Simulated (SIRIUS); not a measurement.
## Na: equation of state with PBEsol

Na:

```
Na
1.0
    -2.14100    2.14100    2.14100
     2.14100   -2.14100    2.14100
     2.14100    2.14100   -2.14100
Na
1
Direct
  0.00000 0.00000 0.00000
```

| Property | Result |
| --- | --- |
| Program | SIRIUS 7.12.0 |
| Task | equation of state |
| Functional | PBEsol |
| Potentials or basis | all-electron FP-LAPW |
| Cutoff | 158 eV |
| Basis | apw+lo standard |
| k mesh | 9 × 9 × 9 |
| Occupations | fermi-dirac, width 0.05 eV |
| Spin | no spin polarisation |

The equilibrium volume is 36.02 Å³/atom (rough: see the caveat) and the bulk modulus is 7.2 GPa (rough).

Energy against volume, from the lowest point:
```csv
volume (Å³/atom),energy (meV/atom)
36.901,0.00
37.686,1.18
38.471,3.02
39.256,5.36
40.041,8.42
40.827,11.92
41.612,15.88
```

All runs of the series together: 2 min on 1 thread of Arm Neoverse V1, on a shared host.

Caveat: the minimum lies near or beyond the end of the volumes run; the fit is doubtful: noisy points or a state that changes with volume.
